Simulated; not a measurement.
## Molecular dynamics of KCSN

Input:

```yaml
accuracy: low
crystal:
  lattice:
    - [6.849922, 0.0, 0.0]
    - [0.0, 6.703341, 0.0]
    - [0.0, 0.0, 7.766536]
  atoms:
    - { symbol: K, position: [0.795595, 0.69406511, 0.52071938] }
    - { symbol: K, position: [0.30187207, 0.20606777, 0.04054971] }
    - { symbol: K, position: [0.18614374, 0.2524905, 0.47786205] }
    - { symbol: K, position: [0.76499656, 0.75560614, -0.0093584] }
    - { symbol: C, position: [0.20377961, 0.75659515, 0.75081553] }
    - { symbol: C, position: [0.16717277, 0.76590197, 0.28517044] }
    - { symbol: C, position: [0.81383629, 0.341846, 0.2292851] }
    - { symbol: C, position: [0.73186078, 0.18412443, 0.73320916] }
    - { symbol: S, position: [0.38605004, 0.90991964, 0.72235894] }
    - { symbol: S, position: [0.36802122, 0.6288822, 0.22521754] }
    - { symbol: S, position: [0.57676186, 0.3680892, 0.73860131] }
    - { symbol: S, position: [0.64588029, 0.16059197, 0.27340889] }
    - { symbol: "N", position: [0.85470033, 0.0626552, 0.705857] }
    - { symbol: "N", position: [0.94290406, 0.45957146, 0.20545862] }
    - { symbol: "N", position: [0.097388, 0.62244238, 0.77157909] }
    - { symbol: "N", position: [0.09410062, 0.91547379, 0.3278029] }
basis:
  ecutwfc: 420.0
kpoints:
  mp_grid: { grid: [1, 1, 1] }
hamiltonian:
  xc: pbe
scf:
  occupations: { method: fermi_dirac, width: 0.05 }
  lower_state_search: "off"
md:
  timestep: 1.5
  n_steps: 400
  ensemble: nve
  temperature: 910.0
  initial_velocities: maxwell_boltzmann
  seed: 65719
```

Launched with:

```bash
$ dft run input.yaml --threads 1 --pin off --max-ram 3072MiB --backend cpu --events-out ev --progress --plain --runs-dir out
```

It goes on from the last frame of an earlier run, with new velocities.

Output, in part (step lines):

```
md step     0: t =     0.00 fs  T =   910.0 K  F+E_penalty+E_count = -12303.80186081 eV  E_kin = 1.764399 eV  conserved = -12302.03746183 eV  (10 SCF iters)
md step     1: t =     1.50 fs  T =   885.3 K  F+E_penalty+E_count = -12303.74935208 eV  E_kin = 1.716509 eV  conserved = -12302.03284270 eV  (10 SCF iters)
md step     2: t =     3.00 fs  T =   866.1 K  F+E_penalty+E_count = -12303.71014753 eV  E_kin = 1.679232 eV  conserved = -12302.03091516 eV  (9 SCF iters)
md step     3: t =     4.50 fs  T =   868.0 K  F+E_penalty+E_count = -12303.71557960 eV  E_kin = 1.683035 eV  conserved = -12302.03254410 eV  (9 SCF iters)
md step     4: t =     6.00 fs  T =   882.2 K  F+E_penalty+E_count = -12303.74548805 eV  E_kin = 1.710552 eV  conserved = -12302.03493572 eV  (9 SCF iters)
md step     5: t =     7.50 fs  T =   891.9 K  F+E_penalty+E_count = -12303.76592295 eV  E_kin = 1.729333 eV  conserved = -12302.03658948 eV  (7 SCF iters)
md step     6: t =     9.00 fs  T =   885.9 K  F+E_penalty+E_count = -12303.75459538 eV  E_kin = 1.717694 eV  conserved = -12302.03690148 eV  (7 SCF iters)
md step     7: t =    10.50 fs  T =   866.0 K  F+E_penalty+E_count = -12303.71334053 eV  E_kin = 1.678996 eV  conserved = -12302.03434439 eV  (6 SCF iters)
[... lines left out ...]
md step   400: t =   600.00 fs  T =  1023.7 K  F+E_penalty+E_count = -12304.02153961 eV  E_kin = 1.984834 eV  conserved = -12302.03670599 eV  (9 SCF iters)
```

The steps, from the saved trajectory:

| time (fs) | T (K) | potential energy less start (eV) | conserved less start (meV/atom) |
| --- | --- | --- | --- |
| 0.0 | 910 | 0.000 | 0.00 |
| 19.5 | 1030 | -0.231 | 0.17 |
| 39.0 | 762 | 0.290 | 0.17 |
| 58.5 | 929 | -0.039 | -0.12 |
| 78.0 | 782 | 0.258 | 0.57 |
| 97.5 | 834 | 0.146 | -0.04 |
| 117.0 | 758 | 0.303 | 0.47 |
| 136.5 | 647 | 0.517 | 0.40 |
| 156.0 | 853 | 0.107 | -0.17 |
| 175.5 | 647 | 0.521 | 0.65 |
| 195.0 | 939 | -0.060 | -0.23 |
| 214.5 | 792 | 0.237 | 0.49 |
| 234.0 | 963 | -0.092 | 0.59 |
| 253.5 | 840 | 0.135 | -0.03 |
| 273.0 | 957 | -0.085 | 0.38 |
| 292.5 | 1115 | -0.397 | 0.01 |
| 312.0 | 1193 | -0.550 | -0.09 |
| 331.5 | 982 | -0.129 | 0.65 |
| 351.0 | 939 | -0.055 | 0.15 |
| 370.5 | 930 | -0.032 | 0.41 |
| 390.0 | 811 | 0.199 | 0.38 |
| 409.5 | 953 | -0.084 | -0.05 |
| 429.0 | 706 | 0.405 | 0.58 |
| 448.5 | 881 | 0.055 | -0.13 |
| 468.0 | 724 | 0.371 | 0.70 |
| 487.5 | 925 | -0.028 | 0.03 |
| 507.0 | 785 | 0.248 | 0.30 |
| 526.5 | 753 | 0.312 | 0.45 |
| 546.0 | 846 | 0.120 | -0.22 |
| 565.5 | 854 | 0.117 | 0.51 |
| 585.0 | 1131 | -0.432 | -0.25 |

The run went to its last step. The conserved energy stayed within 0.93 meV per atom of its start (net change 0.047 meV per atom), so the integration is sound. A run of 0.6 ps of so small a system gives no equilibrium averages. Limits of this set-up: coarse k mesh, low accuracy level.

Mean squared displacements from the first frame to the last, about the centre of mass: K 0.60 Å², C 0.38 Å², S 0.22 Å², N 0.52 Å².

Last frame:

```xyz
16
Lattice="6.8499 0.0000 0.0000 0.0000 6.7033 0.0000 0.0000 0.0000 7.7665" Properties=species:S:1:pos:R:3
K 5.918 5.121 3.666
K 0.975 1.683 0.309
K 1.866 1.482 4.059
K 5.135 5.103 0.017
C 1.302 4.697 5.982
C 1.898 5.205 1.908
C 5.343 2.150 2.171
C 5.223 1.525 5.116
S 2.449 5.826 6.113
S 2.653 3.861 2.013
S 4.214 2.685 5.647
S 4.129 0.920 1.898
N 6.118 0.755 4.939
N 6.228 2.921 2.197
N 0.346 3.988 5.969
N 0.994 5.909 1.622
```

Time of the run: 12 min on 1 thread of Arm Neoverse V1, with other jobs on the host, peak memory 0.41 GiB.
